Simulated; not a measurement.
# Tetraphenylethylene (C₂₆H₂₀): one molecule under many settings, part 2 of 2

Gaussian basis; the settings change from run to run.

## (3) CAM-B3LYP/def2-TZVP

Options: atoms shaken by 0.08 Å, density fitting with def2-universal-jkfit.

Contents of in.yaml:

```yaml
crystal:
  periodic: [false, false, false]
  atoms:
    - {symbol: C, position_ang: [2.794076, -2.886941, 2.702798]}
    - {symbol: C, position_ang: [1.779269, -2.961864, 1.729140]}
    - {symbol: C, position_ang: [1.125890, -2.319781, 0.961554]}
    - {symbol: C, position_ang: [1.257253, -1.092178, 0.966215]}
    - {symbol: C, position_ang: [0.530348, -0.138381, 0.132014]}
    - {symbol: C, position_ang: [-0.716280, 0.049007, 0.018203]}
    - {symbol: C, position_ang: [-1.561007, -0.624535, 0.871388]}
    - {symbol: C, position_ang: [-1.433943, -0.696471, 2.367135]}
    - {symbol: C, position_ang: [-2.316137, -1.350333, 3.277402]}
    - {symbol: C, position_ang: [-3.210214, -2.051792, 2.689581]}
    - {symbol: C, position_ang: [-3.683068, -2.004150, 1.349519]}
    - {symbol: C, position_ang: [-2.504023, -1.337321, 0.479240]}
    - {symbol: C, position_ang: [-1.429929, 0.774040, -1.078729]}
    - {symbol: C, position_ang: [-0.876169, 0.680726, -2.504012]}
    - {symbol: C, position_ang: [-1.625636, 1.520282, -3.616900]}
    - {symbol: C, position_ang: [-2.701561, 2.076547, -3.148329]}
    - {symbol: C, position_ang: [-3.190494, 2.234664, -1.904124]}
    - {symbol: C, position_ang: [-2.466199, 1.633602, -0.803444]}
    - {symbol: C, position_ang: [1.635595, 0.856503, -0.755097]}
    - {symbol: C, position_ang: [2.763426, 0.368461, -1.327194]}
    - {symbol: C, position_ang: [3.505631, 1.209557, -2.102435]}
    - {symbol: C, position_ang: [3.260310, 2.624526, -2.190910]}
    - {symbol: C, position_ang: [2.110877, 3.120796, -1.595812]}
    - {symbol: C, position_ang: [1.115708, 2.433752, -0.817292]}
    - {symbol: C, position_ang: [2.472544, -0.558166, 1.768940]}
    - {symbol: C, position_ang: [3.194996, -1.545194, 2.559768]}
    - {symbol: H, position_ang: [3.245678, -3.476865, 3.319584]}
    - {symbol: H, position_ang: [1.549047, -4.373748, 1.871768]}
    - {symbol: H, position_ang: [0.281655, -2.696573, 0.282726]}
    - {symbol: H, position_ang: [-0.555753, -0.059497, 2.638669]}
    - {symbol: H, position_ang: [-2.010600, -1.112459, 4.383915]}
    - {symbol: H, position_ang: [-3.809989, -2.582570, 3.442038]}
    - {symbol: H, position_ang: [-4.433945, -2.729217, 0.936547]}
    - {symbol: H, position_ang: [-3.144872, -1.403440, -0.701282]}
    - {symbol: H, position_ang: [0.036838, -0.092984, -2.692135]}
    - {symbol: H, position_ang: [-1.259888, 1.366927, -4.444643]}
    - {symbol: H, position_ang: [-3.217795, 2.712704, -3.919601]}
    - {symbol: H, position_ang: [-3.992925, 3.000657, -1.665509]}
    - {symbol: H, position_ang: [-2.955004, 1.738732, 0.229280]}
    - {symbol: H, position_ang: [2.995256, -0.622025, -1.320708]}
    - {symbol: H, position_ang: [4.426312, 0.810678, -2.525390]}
    - {symbol: H, position_ang: [3.826448, 3.263732, -2.772704]}
    - {symbol: H, position_ang: [1.826913, 4.241627, -1.539618]}
    - {symbol: H, position_ang: [0.305575, 2.666158, -0.382942]}
    - {symbol: H, position_ang: [2.766923, 0.637910, 1.543447]}
    - {symbol: H, position_ang: [3.950631, -0.999959, 3.093599]}
basis:
  gaussian: {orbitals: def2-TZVP, fitting: {mean_field: def2-universal-jkfit}}
hamiltonian: {xc: {name: CAM-B3LYP}}
output: {forces: true}
```

Run with:

```bash
dft run in.yaml --threads 2 --pin off --events-out ev --progress --plain --max-ram 22528MiB --backend cuda --devices 0, --max-vram 18GiB
```

The log of the run, shortened:

```text
Functional definition: CAM-B3LYP
  name "CAM-B3LYP"
  cite "Yanai, Tew & Handy, Chem. Phys. Lett. 393, 51 (2004) doi:10.1016/j.cplett.2004.06.011"
  cite "Iikura, Tsuneda, Yanai & Hirao, J. Chem. Phys. 115, 3540 (2001) doi:10.1063/1.1383587"
  cite "Becke, Phys. Rev. A 38, 3098 (1988) doi:10.1103/PhysRevA.38.3098"
  cite "Lee, Yang & Parr, Phys. Rev. B 37, 785 (1988) doi:10.1103/PhysRevB.37.785"
  cite "Vosko, Wilk & Nusair, Can. J. Phys. 58, 1200 (1980) doi:10.1139/p80-159"
[...]
  # Exact exchange under (alpha + beta erf(omega r))/r, Becke's under what is left of 1/r.
[...]
2310 factors; integrals over basis functions are off by at most 5.7e-1 eV
2310 factors; integrals over basis functions are off by at most 4.8e-7 eV
[...]
Atom 36 at    -3.217795     2.712704    -3.919601 Å, force     0.041031    -0.711501     0.626059 eV/Å
Atom 37 at    -3.992925     3.000657    -1.665509 Å, force     0.924485    -1.392543    -0.531282 eV/Å
Atom 38 at    -2.955004     1.738732     0.229280 Å, force     1.248519    -0.194528    -1.513042 eV/Å
Atom 39 at     2.995256    -0.622025    -1.320708 Å, force     0.572835    -2.673323     0.411604 eV/Å
Atom 40 at     4.426312     0.810678    -2.525390 Å, force    -0.224510     0.175771    -0.266438 eV/Å
Atom 41 at     3.826448     3.263732    -2.772704 Å, force     1.315877     0.988491    -0.953771 eV/Å
Atom 42 at     1.826913     4.241627    -1.539618 Å, force     1.168702    -1.563037    -0.888962 eV/Å
Atom 43 at     0.305575     2.666158    -0.382942 Å, force    -5.658417     2.151019     2.965895 eV/Å
Atom 44 at     2.766923     0.637910     1.543447 Å, force    -0.623110    -3.810364     1.223621 eV/Å
Atom 45 at     3.950631    -0.999959     3.093599 Å, force     0.817866    -0.600649     0.548017 eV/Å
Dipole moment:     0.064193     0.151201    -0.023570 e Å
```

It took 9.5 s on 1 × H100 (card shared with other runs) with 2 threads of AMD EPYC 7R13, shared host; peak host memory 1.6 GiB.

Largest force 22.182 eV/Å, dipole 0.80 D.

## (4) wB97X/STO-3G

Set apart from the defaults: finite nuclei, the search for lower states set to light.

Contents of in.yaml:

```yaml
crystal:
  periodic: [false, false, false]
  atoms:
    - {symbol: C, position_ang: [2.750874, -2.810041, 2.628492]}
    - {symbol: C, position_ang: [1.696989, -3.251619, 1.811259]}
    - {symbol: C, position_ang: [1.022972, -2.349369, 0.979312]}
    - {symbol: C, position_ang: [1.388266, -0.984087, 0.944806]}
    - {symbol: C, position_ang: [0.687984, -0.020469, 0.052560]}
    - {symbol: C, position_ang: [-0.688107, 0.020565, -0.052319]}
    - {symbol: C, position_ang: [-1.579244, -0.685434, 0.908112]}
    - {symbol: C, position_ang: [-1.361158, -0.608111, 2.302775]}
    - {symbol: C, position_ang: [-2.213098, -1.264098, 3.199636]}
    - {symbol: C, position_ang: [-3.301970, -2.013129, 2.723341]}
    - {symbol: C, position_ang: [-3.539222, -2.087507, 1.341337]}
    - {symbol: C, position_ang: [-2.693140, -1.422265, 0.443781]}
    - {symbol: C, position_ang: [-1.380217, 0.773730, -1.133420]}
    - {symbol: C, position_ang: [-0.958567, 0.677290, -2.479349]}
    - {symbol: C, position_ang: [-1.624614, 1.378482, -3.491871]}
    - {symbol: C, position_ang: [-2.726726, 2.192829, -3.182491]}
    - {symbol: C, position_ang: [-3.165562, 2.287389, -1.851986]}
    - {symbol: C, position_ang: [-2.505948, 1.577306, -0.839721]}
    - {symbol: C, position_ang: [1.571002, 0.895921, -0.719138]}
    - {symbol: C, position_ang: [2.732328, 0.403272, -1.357833]}
    - {symbol: C, position_ang: [3.571034, 1.259636, -2.083918]}
    - {symbol: C, position_ang: [3.278017, 2.630244, -2.169632]}
    - {symbol: C, position_ang: [2.140682, 3.137145, -1.519204]}
    - {symbol: C, position_ang: [1.296508, 2.280227, -0.802573]}
    - {symbol: C, position_ang: [2.466729, -0.558212, 1.754015]}
    - {symbol: C, position_ang: [3.133939, -1.459533, 2.594508]}
    - {symbol: H, position_ang: [3.278206, -3.519315, 3.284841]}
    - {symbol: H, position_ang: [1.400696, -4.311873, 1.817936]}
    - {symbol: H, position_ang: [0.201257, -2.699914, 0.337895]}
    - {symbol: H, position_ang: [-0.512339, -0.019218, 2.679913]}
    - {symbol: H, position_ang: [-2.028984, -1.185487, 4.282176]}
    - {symbol: H, position_ang: [-3.969405, -2.531440, 3.428904]}
    - {symbol: H, position_ang: [-4.393282, -2.667446, 0.958649]}
    - {symbol: H, position_ang: [-2.886031, -1.477343, -0.638430]}
    - {symbol: H, position_ang: [-0.098808, 0.037512, -2.726354]}
    - {symbol: H, position_ang: [-1.283757, 1.284160, -4.534411]}
    - {symbol: H, position_ang: [-3.247888, 2.746460, -3.978619]}
    - {symbol: H, position_ang: [-4.031834, 2.918633, -1.600419]}
    - {symbol: H, position_ang: [-2.856785, 1.648618, 0.201073]}
    - {symbol: H, position_ang: [2.968729, -0.669371, -1.287291]}
    - {symbol: H, position_ang: [4.463153, 0.853839, -2.585563]}
    - {symbol: H, position_ang: [3.939443, 3.304016, -2.735746]}
    - {symbol: H, position_ang: [1.911993, 4.213008, -1.566037]}
    - {symbol: H, position_ang: [0.409495, 2.681794, -0.291230]}
    - {symbol: H, position_ang: [2.774051, 0.498262, 1.725044]}
    - {symbol: H, position_ang: [3.962330, -1.105059, 3.227199]}
basis:
  gaussian: {orbitals: STO-3G, nuclear_model: gaussian}
hamiltonian: {xc: {name: wB97X}}
scf: {lower_state_search: light}
output: {forces: true}
```

The command is unchanged.

The log of the run, shortened:

```text
Functional definition: wB97X
  name "wB97X"
  cite "Chai & Head-Gordon, J. Chem. Phys. 128, 084106 (2008) doi:10.1063/1.2834918"
  cite "Becke, J. Chem. Phys. 107, 8554 (1997) doi:10.1063/1.475007"
[...]
  # The coefficients of nought are those of the uniform gas.
[...]
      + exact_x_lr(omega)
[...]
      + integral(e_c_pw_opposite_spin*poly(b97_u_opposite, 1, cos1, cos2, cos3, cos4))
2149 factors; integrals over basis functions are off by at most 3.5e-5 eV
736 factors; integrals over basis functions are off by at most 1.7e-6 eV
[...]
mean field -26951.80165679 eV, -990.4604422996 hartree, gradient 6.1e-5 eV, S^2 0.000000; 0 other end points of the search recorded, 0 dependent functions left out
[...]
reference -26951.80160746 eV, -990.4604404870 hartree; 88, 88 occupied and 62, 62 virtual orbitals, 2149 factors
Total energy: -26951.80160746 eV, -990.4604404870 hartree
[...]
Atom 36 at    -3.247888     2.746460    -3.978619 Å, force     0.116431    -0.121370     0.173314 eV/Å
Atom 37 at    -4.031834     2.918633    -1.600419 Å, force     0.183836    -0.137183    -0.062765 eV/Å
Atom 38 at    -2.856785     1.648618     0.201073 Å, force     0.067136    -0.008270    -0.210728 eV/Å
Atom 39 at     2.968729    -0.669371    -1.287291 Å, force    -0.043348     0.216145    -0.020015 eV/Å
Atom 40 at     4.463153     0.853839    -2.585563 Å, force    -0.188848     0.095971     0.108615 eV/Å
Atom 41 at     3.939443     3.304016    -2.735746 Å, force    -0.146886    -0.146172     0.124088 eV/Å
Atom 42 at     1.911993     4.213008    -1.566037 Å, force     0.050801    -0.229453    -0.007252 eV/Å
Atom 43 at     0.409495     2.681794    -0.291230 Å, force     0.154165    -0.064545    -0.108960 eV/Å
Atom 44 at     2.774051     0.498262     1.725044 Å, force    -0.058518    -0.213094     0.012206 eV/Å
Atom 45 at     3.962330    -1.105059     3.227199 Å, force    -0.175273    -0.084871    -0.136461 eV/Å
Dipole moment:     0.000004    -0.000021    -0.000021 e Å
```

It took 7 s on 1 × H100 (card shared with other runs) with 2 threads of AMD EPYC 7R13, shared host; peak host memory 1.2 GiB.

Largest force 2.060 eV/Å, dipole 0.00 D.

## (5) B3LYP/6-31G*

Set apart from the defaults: density fitting with def2-universal-jkfit, D4 dispersion.

Changes to in.yaml since step 4:

```diff
@@ -50,5 +50,3 @@
 basis:
-  gaussian: {orbitals: STO-3G, nuclear_model: gaussian}
-hamiltonian: {xc: {name: wB97X}}
-scf: {lower_state_search: light}
-output: {forces: true}
+  gaussian: {orbitals: "6-31G*", fitting: {mean_field: def2-universal-jkfit}}
+hamiltonian: {xc: {name: B3LYP}, dispersion: d4}
```

Launched as before.

The log of the run, shortened:

```text
Functional definition: B3LYP
  name "B3LYP"
  cite "Stephens, Devlin, Chabalowski & Frisch, J. Phys. Chem. 98, 11623 (1994) doi:10.1021/j100096a001"
  cite "Becke, Phys. Rev. A 38, 3098 (1988) doi:10.1103/PhysRevA.38.3098"
  cite "Lee, Yang & Parr, Phys. Rev. B 37, 785 (1988) doi:10.1103/PhysRevB.37.785"
  cite "Vosko, Wilk & Nusair, Can. J. Phys. 58, 1200 (1980) doi:10.1139/p80-159"
[...]
2310 factors; integrals over basis functions are off by at most 5.2e-2 eV
[...]
mean field -27287.59735867 eV, -1002.8007067333 hartree, gradient 3.2e-5 eV, S^2 0.000000; 0 other end points of the search recorded, 0 dependent functions left out
reference -27287.59782103 eV, -1002.8007237246 hartree; 88, 88 occupied and 342, 342 virtual orbitals, 2310 factors
Total energy: -27290.71492377 eV, -1002.9152751376 hartree
```

It took 2.6 s on 1 × H100 (card shared with other runs) with 2 threads of AMD EPYC 7R13, shared host; peak host memory 0.86 GiB.

## (6) All runs side by side

```csv
level,charge,multiplicity,geometry,functions,energy (eV),time
B3LYP/cc-pVTZ,0,1,"shaken, point charge",1060,-27259.544,38 s
CAM-B3LYP/def2-TZVP,0,1,shaken,926,-27265.008,9.5 s
wB97X/STO-3G,0,1,relaxed,150,-26951.802,7 s
B3LYP/6-31G*,0,1,relaxed,430,-27290.715,2.6 s
```

## (7) What came out

This closing draws on all 2 parts.

```
                                         quantity                value
                                             runs                    4
                                         quickest  B3LYP/6-31G*, 2.6 s
                                          slowest  B3LYP/cc-pVTZ, 38 s
spread of total energies, same state and geometry             338.9 eV
```

What this shows: B3LYP/cc-pVTZ took 15 times as long as B3LYP/6-31G*. The jobs differ in tasks and options as well as level. The totals spread over 339 eV; they can't be compared across methods or bases. At the PBE-D4/def2-SVP geometry and in the same state, runs without warnings or point charges leave forces up to 2.06 eV/Å (wB97X/STO-3G), against 22.2 eV/Å where the atoms were moved.
